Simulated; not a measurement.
# Cs: from a first cell to all-electron results, part 2 of 2

Aim: relax Cs, then solve it with and without frozen cores. The runs shown use PAW, LAPW and crystal datasets. Its runs: relaxed (PAW); the reference run (LAPW, PAW and crystal datasets).

DFT r²SCAN; a database cell (COD). «Crystal datasets» are all-electron PAW datasets made for this crystal. Earlier steps stand in the parts before.

## Step 3: The relaxed cell, LAPW

Input file input.yaml:

```yaml
crystal:
  lattice:
    - [-3.1355373133, 3.1355373133, 3.1355373133]
    - [3.1355373133, -3.1355373133, 3.1355373133]
    - [3.1355373133, 3.1355373133, -3.1355373133]
  atoms:
    - { symbol: Cs, position: [0.0, 0.0, 0.0] }
kpoints:
  mp_grid: { grid: [12, 12, 12] }
scf:
  occupations: { method: fermi_dirac, width: 0.05 }
hamiltonian:
  xc: r2scan
  pseudopotentials: { kind: all_electron, lapw: { basis_error: 0.0005 } }
output:
  forces: true
  stress: true
  eigenvalues: true
```

Started as:

```console
$ dft run input.yaml --threads 1 --pin off --max-ram 3072MiB --backend cpu --events-out ev --progress --plain --runs-dir out
```

The program printed, cut to the lines that bear on the results:

```text
LAPW: plane waves up to 3.481 Å⁻¹, error target 5.0e-4 eV per atom; small_component_spin mean_spin; Cs in spheres of 2.715 Å, 19 of its electrons in bands, Dirac shells []
[...]
Pseudopotentials: kind: all_electron
Pseudopotential: Cs, LAPW, valence charge 19, Koelling and Harmon's equation, gaussian nucleus
Functional definition: r2SCAN
[...]
Crystal: 1 atoms, lattice volume = 123.309 Å³
Basis set: ecut = 46.17151745120806 eV, 87 PW (Γ), exchange–correlation at level 3
Bands: 14, of which v1, the nominal top of the filled ones, is band 10 counted from 1 (9 counted from 0)
Symmetry: 48 space group operations
Space group: Im-3m (ITA 229), of the structure as read, at distance tolerance 5.0e-5 Å
k-points: 72 of 1728
[...]
SCF iter   1: F=—  HF=-211913.210416 eV  |F-HF|=—  |Δ(HF+E_count)|=         —  Δρ=1.05e-3  dr2=3.83e-3  dr2_τ=8.69e-4  ethr=2.02e-5  ⟨swp⟩=4.3  Hψ=7075  notcnv=0
[...]
the basis was enlarged: its passes take 578.9 KiB over the memory plan, 1 of 1 planned eigensolver slots
[...]
SCF iter   8: F=-211913.240700 eV  HF=-211913.240700 eV  |F-HF|=9.41e-8  |Δ(HF+E_count)|=   3.12e-8  Δρ=2.99e-6  dr2=2.13e-8  dr2_τ=3.44e-9  ethr=1.84e-9  ⟨swp⟩=3.1  Hψ=3535  notcnv=0
[...]
SCF converged after 8 iterations
Free energy (F): -211913.240700 eV
[...]
E sigma→0 (E₀):  -211913.235348 eV
Entropy (-TS):   -0.010705 eV (-10.705 meV/atom)
Fermi energy:    3.045225 eV
[...]
--- Forces (eV/Å), atoms counted from 1 ---
  atom   1  Cs     0.00000000     0.00000000    -0.00000000
[...]
--- Stress (GPa, compression-positive) ---
        0.004216      -0.000000      -0.000000
       -0.000000       0.004216      -0.000000
       -0.000000      -0.000000       0.004216
  P = ⅓ Tr σ = 0.0042 GPa (0.042 kbar)
--- Band table (eV; the first three rows and the last of 72) ---
  k-point 0: bands = ["-69.9003", "-69.9003", "-69.9003", "-69.9002", "-69.9002", "-21.7944", "-8.1735", "-8.1735", "-8.1735", "1.3294", "5.8103", "5.8103", "5.8103", "6.6432"]
[...]
```

It took 5.3 s on 1 thread of Arm Neoverse V1, shared host; peak memory 0.27 GiB.

This run gives: pressure 0.00 GPa; no gap.

## Step 4: The relaxed cell, PAW

input.yaml: that of step 3 with these lines changed.

```diff
@@ -13,3 +13,3 @@
   xc: r2scan
-  pseudopotentials: { kind: all_electron, lapw: { basis_error: 0.0005 } }
+  pseudopotentials: { kind: paw }
 output:
```

Started as:

```console
$ dft run input.yaml --threads 1 --pin off --max-ram 3072MiB --backend cpu --events-out ev --progress --plain --runs-dir out
```

The program printed, cut to the lines that bear on the results:

```text
[...]
Pseudopotentials: kind: paw
Pseudopotential: Cs, paw, valence charge 9, recommended cutoff 500 eV (meta_gga)
Functional definition: r2SCAN
[...]
Crystal: 1 atoms, lattice volume = 123.309 Å³
Basis set: ecut = 500 eV, 3103 PW (Γ), exchange–correlation on 160×160×160 points (64 copies of the dense FFT grid, shifted against one another)
Bands: 9, of which v1, the nominal top of the filled ones, is band 5 counted from 1 (4 counted from 0)
Symmetry: 48 space group operations
Space group: Im-3m (ITA 229), of the structure as read, at distance tolerance 5.0e-5 Å
k-points: 72 of 1728
[...]
SCF iter   1: F=—  HF=-5685.926574 eV  |F-HF|=—  |Δ(HF+E_count)|=         —  Δρ=2.06e-3  dr2=5.07e-3  dr2_τ=1.53e-4  ethr=1.77e-3  ⟨swp⟩=6.1  Hψ=5542  notcnv=0
[...]
SCF iter   6: F=-5685.928778 eV  HF=-5685.928778 eV  |F-HF|=6.11e-8  |Δ(HF+E_count)|=   4.66e-7  Δρ=2.39e-6  dr2=8.08e-9  dr2_τ=2.57e-10  ethr=1.11e-9  ⟨swp⟩=7.4  Hψ=3968  notcnv=0
[...]
SCF converged after 6 iterations
Free energy (F): -5685.928778 eV
[...]
E sigma→0 (E₀):  -5685.923422 eV
Entropy (-TS):   -0.010712 eV (-10.712 meV/atom)
Fermi energy:    2.031041 eV
[...]
--- Forces (eV/Å), atoms counted from 1 ---
  atom   1  Cs     0.00000000     0.00000000     0.00000000
[...]
--- Stress (GPa, compression-positive) ---
        0.002477       0.000000       0.000000
        0.000000       0.002477       0.000000
        0.000000       0.000000       0.002477
  P = ⅓ Tr σ = 0.0025 GPa (0.025 kbar)
--- Band table (eV; the first three rows and the last of 72) ---
  k-point 0: bands = ["-22.8025", "-9.1915", "-9.1915", "-9.1915", "0.3166", "4.7948", "4.7948", "4.7948", "5.6270"]
[...]
```

Run time: 12 s. Hardware: 1 thread of Arm Neoverse V1, shared host; peak memory 0.67 GiB.

Result: pressure 0.00 GPa; no gap.

## Step 5: The relaxed cell, crystal datasets

input.yaml: that of step 4 with these lines changed.

```diff
@@ -13,3 +13,3 @@
   xc: r2scan
-  pseudopotentials: { kind: paw }
+  pseudopotentials: { kind: all_electron, datasets: crystal }
 output:
```

Started as:

```console
$ dft run input.yaml --threads 1 --pin off --max-ram 3072MiB --backend cpu --events-out ev --progress --plain --runs-dir out
```

The program printed, cut to the lines that bear on the results:

```text
[...]
Pseudopotentials: kind: all_electron
Pseudopotential: Cs, paw, valence charge 19, recommended cutoff 300 eV (normal), Koelling and Harmon's equation, gaussian nucleus
Functional definition: r2SCAN
[...]
Crystal: 1 atoms, lattice volume = 123.309 Å³
Basis set: ecut = 300 eV, 1481 PW (Γ), exchange–correlation on 135×135×135 points (27 copies of the dense FFT grid, shifted against one another)
Bands: 14, of which v1, the nominal top of the filled ones, is band 10 counted from 1 (9 counted from 0)
Symmetry: 48 space group operations
Space group: Im-3m (ITA 229), of the structure as read, at distance tolerance 5.0e-5 Å
k-points: 72 of 1728
[...]
SCF iter   1: F=—  HF=-211913.237369 eV  |F-HF|=—  |Δ(HF+E_count)|=         —  Δρ=6.57e-3  dr2=7.49e-2  dr2_τ=1.62e-4  ethr=4.07e-4  ⟨swp⟩=7.2  Hψ=7232  notcnv=0
[...]
Past the cutoffs: a stress includes 0.0006 GPa for waves and charges beyond them, in addition to the slope of what the spheres take
In the spheres:  the bands' charges fall short by 4.4e-5 e at most (sound up to 1e-3)
Fermi energy:    3.045855 eV
[...]
  The terms above E_closure are by the made datasets' own strengths, without shells solved beside the bands.
--- Forces (eV/Å), atoms counted from 1 ---
  atom   1  Cs    -0.00000000     0.00000000     0.00000000
[...]
--- Stress (GPa, compression-positive) ---
        0.003058       0.000000       0.000000
        0.000000       0.003058       0.000000
        0.000000       0.000000       0.003058
  P = ⅓ Tr σ = 0.0031 GPa (0.031 kbar)
--- Band table (eV; the first three rows and the last of 72) ---
  k-point 0: bands = ["-69.9004", "-69.9004", "-69.9004", "-69.9003", "-69.9003", "-21.7944", "-8.1737", "-8.1737", "-8.1737", "1.3308", "5.8096", "5.8096"]
[...]
```

Run time: 47 s. Hardware: 1 thread of Arm Neoverse V1, shared host; peak memory 0.8 GiB.

Result: pressure 0.00 GPa; no gap.

## Step 6: The series in one table

| run | pressure (GPa) | SCF cycles, all passes | time |
| --- | --- | --- | --- |
| Relaxed cell, LAPW | 0.00 | 8 | 5.3 s |
| Relaxed cell, PAW | 0.00 | 6 | 12 s |
| Relaxed cell, crystal datasets | 0.00 | 12 | 47 s |

## Step 7: Outcome

What follows sums up all 2 parts.

| quantity | value |
| --- | --- |
| volume, relaxed (PAW) | 123.309 Å³/atom, Im-3m |
| gap (LAPW) | none |

**Reading.** Relaxing changes the volume by +11.6 %, to 123.31 Å³/atom. The count of 19 electrons in bands leaves a band partly filled, so there is no gap. In pressure, PAW differs from LAPW by less than 0.01 GPa. Spin-orbit coupling is left out, though the cell holds Cs; in elements this heavy it can shift bands and gaps by tenths of an eV.
